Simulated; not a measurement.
# ZrClO (doublet): from a generated start to a stationary point

Aim: relax a generated start of ZrClO (doublet) and see which bonds hold.

Program: an electronic-structure code, Gaussian basis. Level of theory: UKS PBE0/def2-TZVP. These are calculated values, not measurements.

### 1 Starting geometry

3 atoms, charge 0, spin multiplicity 2.

Atoms are counted from 1 here; the program's logs count them from 0.

Bond lengths: Zr1–O2 1.754 Å, Zr1–Cl3 2.263 Å. Angles: O2–Zr1–Cl3 107.8°.

Coordinates:

```xyz
3
ClOZr
Zr    0.0103    0.2999   -0.4441
O    -0.0306    1.7067    0.6030
Cl   -0.0126   -1.5419    0.8706
```

The start was built by rule and, where that kept it together, relaxed with GFN2-xTB. Sticks and bond lists go by distance. No spin-orbit coupling is included. Elements past krypton take def2 core potentials.

### 2 The run

in.yaml reads:

```yaml
crystal:
  periodic: [false, false, false]
  atoms:
    - {symbol: Zr, position_ang: [0.010254, 0.299904, -0.444104]}
    - {symbol: O, position_ang: [-0.030642, 1.706690, 0.602966]}
    - {symbol: Cl, position_ang: [-0.012557, -1.541886, 0.870613]}
basis:
  gaussian: {orbitals: def2-TZVP}
magnetization: {spin_polarized: true, initial_magnetization: 1}
hamiltonian: {xc: pbe0}
relax: {f_tol: 0.004, max_steps: 80}
```

Launch:

```
$ dft run in.yaml --threads 1 --pin off --events-out ev --progress --plain --max-ram 2176MiB
```

Output, shortened:

```text
Functional definition: PBE0
  name "PBE0"
  cite "Adamo & Barone, J. Chem. Phys. 110, 6158 (1999) doi:10.1063/1.478522"
  cite "Perdew, Burke & Ernzerhof, Phys. Rev. Lett. 77, 3865 (1996) doi:10.1103/PhysRevLett.77.3865"
  parent pbe
[...]
818 factors; their error is unknown
[...]
mean field -15846.85359256 eV, -582.3611281436 hartree, gradient 3.8e-5 eV, S^2 0.754168; 3 other end points of the search recorded, 0 dependent functions left out
[...]
reference -15846.85363171 eV, -582.3611295822 hartree; 19, 18 occupied and 89, 90 virtual orbitals, 818 factors
relax step   1: F+E_penalty+E_count = -15846.85359256 eV  Δ(F+E_penalty+E_count) = +0.000e0 eV  max|allowed force component| = 2.212e0 eV/Å  Δτ_max = 0.0000 Å  (63 SCF iters, accepted)
[...]
relax step   4: F+E_penalty+E_count = -15846.93676027 eV  Δ(F+E_penalty+E_count) = -1.052e-4 eV  max|allowed force component| = 1.147e-2 eV/Å  Δτ_max = 0.0065 Å  (46 SCF iters, accepted)
[...]
relax step   5: F+E_penalty+E_count = -15846.93677786 eV  Δ(F+E_penalty+E_count) = -1.759e-5 eV  max|allowed force component| = 4.335e-4 eV/Å  Δτ_max = 0.0021 Å  (40 SCF iters, accepted)
818 factors; their error is unknown
[...]
mean field -15846.93677786 eV, -582.3641851466 hartree, gradient 1.3e-5 eV, S^2 0.753677; 4 other end points of the search recorded, 0 dependent functions left out
[...]
reference -15846.93681699 eV, -582.3641865848 hartree; 19, 18 occupied and 89, 90 virtual orbitals, 818 factors
Total energy: -15846.93681699 eV, -582.3641865848 hartree
Atom 0 at     0.009663     0.340080    -0.434500 Å, force    -0.000001    -0.000186     0.000096 eV/Å
Atom 1 at    -0.030145     1.731597     0.578558 Å, force    -0.000003     0.000434    -0.000023 eV/Å
Atom 2 at    -0.012463    -1.606969     0.885416 Å, force     0.000004    -0.000248    -0.000073 eV/Å
Dipole moment:     0.030164    -0.022292    -1.054767 e Å
```

Wall time 21 s (1 thread of Intel Xeon 6975P-C, shared host); peak memory 0.25 GiB.

Step by step:

```csv
step,energy from step 1 (eV),largest force component (eV/Å)
1,0.0000,2.2124
2,-0.0819,0.2692
3,-0.0831,0.0613
4,-0.0832,0.0115
5,-0.0832,0.0004
```

Distances of close pairs at the start and the end, largest changes first:

```csv
bond,before (Å),after (Å),change (Å)
Zr1–Cl3,2.263,2.352,+0.089
Zr1–O2,1.754,1.722,-0.032
```

Mulliken charges at the end point, from the report:

```csv
atom,value (e)
Zr1,0.96
O2,-0.55
Cl3,-0.41
```

At the end: Bond lengths: Zr1–O2 1.722 Å, Zr1–Cl3 2.352 Å. Angles: O2–Zr1–Cl3 109.8°.

### 3 What came out

| quantity | value |
| --- | --- |
| steps | 5 |
| energy gained | 0.083 eV |
| shift from the start (rms) | 0.050 Å |
| total energy | -15846.9368 eV |
| dipole moment | 5.07 D |
| ⟨S²⟩ | 0.754 |

The bonds of the start are those of the end. Zr1–Cl3 went from 2.263 to 2.352 Å. No vibrations were run, so this is a stationary point, not a proven minimum, and this spin need not be the ground state's.
